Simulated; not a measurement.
**TlF: convergence and cost**

Aim, for TlF: test the k-point mesh on the displaced cell.

Program: an electronic-structure code. Level of theory: DFT PBE, scalar-relativistic, plane waves, PAW. These are calculated values, not measurements.

1 further run of the same task is left out (set aside as unsound or not needed).

## Step 1: The structure to begin with

The structure is orthorhombic, space group Fmmm (No. 69). Conventional cell: a = 5.180 Å, b = 5.495 Å, c = 6.080 Å, α = 90.00°, β = 90.00°, γ = 90.00°. Tl (site symmetry mmm) has 4 F at 2.59 to 2.75 Å as nearest neighbours. F (site symmetry mmm) has 4 Tl at 2.59 to 2.75 Å as nearest neighbours.

Coordinates:

```xyz
2
Lattice="0.0000 2.7475 3.0400 2.5900 0.0000 3.0400 2.5900 2.7475 0.0000" Properties=species:S:1:pos:R:3 pbc="T T T"
Tl    0.0000    0.0000    0.0000
F     2.5900    2.7475    3.0400
```

The structure comes from the Crystallography Open Database; it is used as listed.

## Step 2: The base input

The input, input.yaml:

```yaml
crystal:
  lattice:
    - [0.0, 2.7475, 3.04]
    - [2.59, 0.0, 3.04]
    - [2.59, 2.7475, 0.0]
  atoms:
    - { symbol: Tl, position: [0.0, 0.0, 0.0] }
    - { symbol: F, position: [0.5, 0.5, 0.5] }
basis:
  ecutwfc: 420
kpoints:
  mp_grid: { grid: [8, 8, 8] }
hamiltonian:
  xc: pbe
scf:
  occupations: { method: gaussian, width: 0.02 }
output:
  forces: true
  stress: true
  eigenvalues: true
  populations: true
```

It was run beforehand and gave: -6126.5187 eV/atom at zero smearing, pressure 3.81 GPa, largest force 0.000 eV/Å, gap on the mesh 1.93 eV, in 6 SCF cycles and 0.92 s.

The runs on the displaced cell use a copy made earlier, with the atoms moved and the axes strained (about 1 %) at random, so that forces and shear stress do not vanish.

## Step 3: K-point mesh on the displaced cell set to 1×1×1

The input, input.yaml:

```yaml
crystal:
  lattice:
    - [-0.0185328598, 2.7458249063, 3.0411319094]
    - [2.5906069417, -0.0414494016, 3.0628036607]
    - [2.5410269435, 2.7230660087, 0.0047795935]
  atoms:
    - { symbol: Tl, position: [-0.0586738164, 0.012829812, 0.0340636218] }
    - { symbol: F, position: [0.474826743, 0.5297229149, 0.5236695707] }
basis:
  ecutwfc: 420
kpoints:
  mp_grid: { grid: [1, 1, 1] }
hamiltonian:
  xc: pbe
scf:
  occupations: { method: gaussian, width: 0.02 }
output:
  forces: true
  stress: true
  eigenvalues: true
```

Log:

```text
Warning: RAYON_NUM_THREADS=2 ignored (pool sized by the plan → 2); use --threads N
Engine: dft, x86_64-unknown-linux-gnu
Pseudopotentials: kind: paw
Pseudopotential: Tl, paw, valence charge 13, recommended cutoff 420 eV (normal), Tl.paw
Pseudopotential: F, paw, valence charge 7, recommended cutoff 420 eV (normal), F.paw
Functional definition: PBE
  parameter kappa = 0.804
  parameter beta = 0.06672455060314922
  exchange = pbe_x(kappa = kappa, mu = beta*pi^2/3)
  correlation = pbe_c(beta = beta)
Crystal: 2 atoms, lattice volume = 43.264 Å³
Basis set: ecut = 420 eV, 843 PW (Γ), exchange–correlation on 60×54×50 points (8 copies of the dense FFT grid, shifted against one another)
Bands: 14, of which v1, the nominal top of the filled ones, is band 10 counted from 1 (9 counted from 0)
Symmetry: 1 space group operations
Space group: P1 (ITA 1), of the structure as read, at distance tolerance 3.5e-5 Å
k-points: 1
Non-local potential: Tl, projectors of the file, l = 0: 2, l = 1: 2, l = 2: 2, l = 3: 1
Non-local potential: F, projectors of the file, l = 0: 2, l = 1: 2, l = 2: 1
PAW form: soft (Blöchl's): semilocal exchange-correlation on the pseudo side does not see the compensation charge
PAW one-centre angular grid: Tl, 590 points (default); XC on 64 Gauss nodes
PAW one-centre angular grid: F, 110 points (default); XC on 64 Gauss nodes
Initial density: superposition of atomic densities (neutral atoms: chi_scale 0, normalization atom), corrected by the library's trained network
Initial wavefunctions: pseudopotential atomic-orbital guess
Functional: x = pbe(κ = 0.804, μ = 0.2195149727645171), c = pbe(β = 0.06672455060314922)
SCF iter   1: F=—  HF=-12256.670802 eV  |F-HF|=—  |Δ(HF+E_count)|=         —  Δρ=3.52e-2  dr2=7.20e-1  ethr=1.77e-3  ⟨swp⟩=5.0  Hψ=66  notcnv=0
preconditioner: auto → none  [insulator: Δε(μ)=11.225 eV  Ē_g=18.618 eV  σ=0.020 eV  W_gap=1.00  n_scr=12 (ndim 8)  ℏωp=25.2 eV  f_vac=0.040  D(μ)=0.00/eV (n_scr^D=0)  ε∞_Penn≈2.8]
SCF iter   2: F=—  HF=-12256.440041 eV  |F-HF|=—  |Δ(HF+E_count)|=   2.31e-1  Δρ=2.88e-2  dr2=1.75e-1  ethr=1.77e-3  ⟨swp⟩=3.0  Hψ=37  notcnv=0
SCF iter   3: F=—  HF=-12256.396506 eV  |F-HF|=—  |Δ(HF+E_count)|=   4.35e-2  Δρ=6.61e-3  dr2=1.53e-2  ethr=8.76e-4  ⟨swp⟩=2.0  Hψ=35  notcnv=0
SCF iter   4: F=—  HF=-12256.392943 eV  |F-HF|=—  |Δ(HF+E_count)|=   3.56e-3  Δρ=2.06e-3  dr2=1.10e-3  ethr=7.66e-5  ⟨swp⟩=2.0  Hψ=26  notcnv=0
SCF iter   5: F=—  HF=-12256.392786 eV  |F-HF|=—  |Δ(HF+E_count)|=   1.57e-4  Δρ=2.95e-4  dr2=2.29e-5  ethr=5.51e-6  ⟨swp⟩=2.0  Hψ=28  notcnv=0
SCF iter   6: F=—  HF=-12256.392777 eV  |F-HF|=—  |Δ(HF+E_count)|=   8.63e-6  Δρ=1.05e-4  dr2=3.77e-6  ethr=1.14e-7  ⟨swp⟩=2.0  Hψ=24  notcnv=0
SCF iter   7: F=—  HF=-12256.392776 eV  |F-HF|=—  |Δ(HF+E_count)|=   1.10e-6  Δρ=2.24e-5  dr2=1.73e-7  ethr=1.89e-8  ⟨swp⟩=2.0  Hψ=17  notcnv=0
SCF iter   8: F=-12256.392776 eV  HF=-12256.392776 eV  |F-HF|=2.44e-9  |Δ(HF+E_count)|=   5.30e-8  Δρ=3.10e-6  dr2=3.47e-9  ethr=5.00e-10  ⟨swp⟩=4.0  Hψ=42  notcnv=0
SCF 1 converged in 8 iterations: F = -12256.392776 eV  dr2 = 3.47e-9
SCF converged after 8 iterations
Free energy (F): -12256.392776 eV
Harris-Foulkes:  -12256.392776 eV  (|F-HF|=2.44e-9)
Internal energy: -12256.392776 eV  (E = F + TS)
E sigma→0 (E₀):  -12256.392776 eV
Fermi energy:    9.077969 eV
--- Per-component energies (eV) ---
  E_band       = -53.436594
  E_kinetic    = 536.251565
  E_local      = -1543.970816  (includes V_loc(G=0)·N_el)
  E_nonlocal   = 388.440668
  E_hartree    = 574.247085
  E_xc         = -309.249015
  E_vxc        = -242.756713  (∫ρ·V_xc dr)
  E_paw        = -10365.175512  (= ΣΔE_a)
  E_vpaw       = -339.896373  (= ΣTr[D̂ρ^β])
  E_aug_tail   = 0.002074  (compensation charges beyond the density's cutoff)
  E_ewald      = -1536.938825
  E_smearing   = -0.000000  (= −TS)
  E_closure    = -0.000000  (closes the sum)
  Σ components = -12256.392776   (vs F -12256.392776, Δ=0.00e0)
--- Forces (eV/Å), atoms counted from 1 ---
  atom   1  Tl     0.06662156     0.21458604     0.55000342
  atom   2  F     -0.06657414    -0.21455378    -0.54997326
  max |Σ_I F_I| component: 4.74e-5 eV/Å
--- Stress (GPa, compression-positive) ---
      -23.278013      -0.678880       0.195669
       -0.678880     -21.858724      -0.337521
        0.195669      -0.337521     -14.941479
  P = ⅓ Tr σ = -20.0261 GPa (-200.261 kbar)
--- Band table (eV) ---
  k-point 0: bands = ["-14.4124", "-5.0061", "-4.9851", "-4.9654", "-4.9547", "-4.7289", "0.3786", "3.6926", "4.0218", "4.2412", "13.9147", "15.2283", "16.2122", "17.6779"]
```

Wall time 0.23 s (2 threads of an x86-64 CPU, shared host); peak memory 0.33 GiB.

Result: -6128.1964 eV/atom at zero smearing, pressure -20.03 GPa, largest force 0.594 eV/Å and a gap of 9.67 eV on the mesh.

## Step 4: K-point mesh on the displaced cell set to 2×2×2

Edit input.yaml of step 3 so:

```diff
@@ -11,3 +11,3 @@
 kpoints:
-  mp_grid: { grid: [1, 1, 1] }
+  mp_grid: { grid: [2, 2, 2] }
 hamiltonian:
```

Log:

```text
Warning: RAYON_NUM_THREADS=2 ignored (pool sized by the plan → 2); use --threads N
Engine: dft, x86_64-unknown-linux-gnu
Pseudopotentials: kind: paw
Pseudopotential: Tl, paw, valence charge 13, recommended cutoff 420 eV (normal), Tl.paw
Pseudopotential: F, paw, valence charge 7, recommended cutoff 420 eV (normal), F.paw
Functional definition: PBE
  parameter kappa = 0.804
  parameter beta = 0.06672455060314922
  exchange = pbe_x(kappa = kappa, mu = beta*pi^2/3)
  correlation = pbe_c(beta = beta)
Crystal: 2 atoms, lattice volume = 43.264 Å³
Basis set: ecut = 420 eV, 843 PW (Γ), exchange–correlation on 60×54×50 points (8 copies of the dense FFT grid, shifted against one another)
Bands: 14, of which v1, the nominal top of the filled ones, is band 10 counted from 1 (9 counted from 0)
Symmetry: 1 space group operations
Space group: P1 (ITA 1), of the structure as read, at distance tolerance 3.5e-5 Å
k-points: 8
Non-local potential: Tl, projectors of the file, l = 0: 2, l = 1: 2, l = 2: 2, l = 3: 1
Non-local potential: F, projectors of the file, l = 0: 2, l = 1: 2, l = 2: 1
PAW form: soft (Blöchl's): semilocal exchange-correlation on the pseudo side does not see the compensation charge
PAW one-centre angular grid: Tl, 590 points (default); XC on 64 Gauss nodes
PAW one-centre angular grid: F, 110 points (default); XC on 64 Gauss nodes
Initial density: superposition of atomic densities (neutral atoms: chi_scale 0, normalization atom), corrected by the library's trained network
Initial wavefunctions: pseudopotential atomic-orbital guess
Functional: x = pbe(κ = 0.804, μ = 0.2195149727645171), c = pbe(β = 0.06672455060314922)
SCF iter   1: F=—  HF=-12252.755983 eV  |F-HF|=—  |Δ(HF+E_count)|=         —  Δρ=5.09e-3  dr2=7.16e-3  ethr=1.77e-3  ⟨swp⟩=6.2  Hψ=611  notcnv=0
preconditioner: auto → none  [insulator: Δε(μ)=1.912 eV  Ē_g=15.352 eV  σ=0.020 eV  W_gap=1.00  n_scr=12 (ndim 8)  ℏωp=25.2 eV  f_vac=0.040  D(μ)=0.00/eV (n_scr^D=0)  ε∞_Penn≈3.7]
SCF iter   2: F=—  HF=-12252.754856 eV  |F-HF|=—  |Δ(HF+E_count)|=   1.13e-3  Δρ=3.17e-3  dr2=2.14e-3  ethr=3.58e-5  ⟨swp⟩=2.0  Hψ=288  notcnv=0
SCF iter   3: F=—  HF=-12252.754767 eV  |F-HF|=—  |Δ(HF+E_count)|=   8.87e-5  Δρ=1.63e-3  dr2=7.38e-4  ethr=1.07e-5  ⟨swp⟩=2.0  Hψ=224  notcnv=0
SCF iter   4: F=—  HF=-12252.754762 eV  |F-HF|=—  |Δ(HF+E_count)|=   4.90e-6  Δρ=2.57e-4  dr2=1.45e-5  ethr=3.69e-6  ⟨swp⟩=2.0  Hψ=224  notcnv=0
SCF iter   5: F=—  HF=-12252.754768 eV  |F-HF|=—  |Δ(HF+E_count)|=   6.16e-6  Δρ=5.26e-5  dr2=6.43e-7  ethr=7.27e-8  ⟨swp⟩=2.1  Hψ=151  notcnv=0
SCF iter   6: F=-12252.754769 eV  HF=-12252.754769 eV  |F-HF|=1.03e-7  |Δ(HF+E_count)|=   8.52e-7  Δρ=1.64e-5  dr2=5.89e-8  ethr=5.00e-10  ⟨swp⟩=5.4  Hψ=508  notcnv=0
SCF 1 converged in 6 iterations: F = -12252.754769 eV  dr2 = 5.89e-8
SCF converged after 6 iterations
Free energy (F): -12252.754769 eV
Harris-Foulkes:  -12252.754769 eV  (|F-HF|=1.03e-7)
Internal energy: -12252.754769 eV  (E = F + TS)
E sigma→0 (E₀):  -12252.754769 eV
Fermi energy:    6.750292 eV
--- Per-component energies (eV) ---
  E_band       = -45.330228
  E_kinetic    = 539.110786
  E_local      = -1549.648319  (includes V_loc(G=0)·N_el)
  E_nonlocal   = 391.838709
  E_hartree    = 576.542619
  E_xc         = -312.193291
  E_vxc        = -245.992370  (∫ρ·V_xc dr)
  E_paw        = -10361.468541  (= ΣΔE_a)
  E_vpaw       = -333.727331  (= ΣTr[D̂ρ^β])
  E_aug_tail   = 0.002092  (compensation charges beyond the density's cutoff)
  E_ewald      = -1536.938825
  E_smearing   = -0.000000  (= −TS)
  E_closure    = 0.000000  (closes the sum)
  Σ components = -12252.754769   (vs F -12252.754769, Δ=0.00e0)
--- Forces (eV/Å), atoms counted from 1 ---
  atom   1  Tl     0.02577652    -0.01892618    -0.21353283
  atom   2  F     -0.02575846     0.01895000     0.21340123
  max |Σ_I F_I| component: 1.32e-4 eV/Å
--- Stress (GPa, compression-positive) ---
       11.955326       0.527984      -0.121209
        0.527984       6.456308       0.039999
       -0.121209       0.039999       2.469879
  P = ⅓ Tr σ = 6.9605 GPa (69.605 kbar)
--- Band table (eV; the first three rows and the last of 8) ---
  k-point 0: bands = ["-15.5326", "-3.8547", "-3.7902", "-3.7827", "-3.7751", "-3.5930", "0.7759", "2.7653", "3.0071", "3.1597", "14.3489", "15.5812", "16.4914", "18.0729"]
  k-point 1: bands = ["-15.4484", "-3.8911", "-3.8698", "-3.8359", "-3.6740", "-3.5977", "0.4989", "3.1865", "3.3309", "5.8085", "7.6921", "12.2412", "13.8423", "16.7107"]
  k-point 2: bands = ["-15.4548", "-3.9217", "-3.8606", "-3.8118", "-3.6757", "-3.6067", "0.3401", "3.1935", "3.3586", "5.7464", "7.7436", "12.4456", "14.1961", "16.9055"]
  k-point 7: bands = ["-15.4492", "-3.8990", "-3.8673", "-3.8364", "-3.6744", "-3.5982", "0.4992", "3.1993", "3.3374", "5.7680", "7.6958", "12.2514", "13.8434", "16.7801"]
```

Run time: 0.25 s. Hardware: 2 threads of an x86-64 CPU, shared host; peak memory 0.33 GiB.

Result: -6126.3774 eV/atom at zero smearing, pressure 6.96 GPa, largest force 0.216 eV/Å and a gap of 1.88 eV on the mesh.

(Continued in part 2 of 2.)
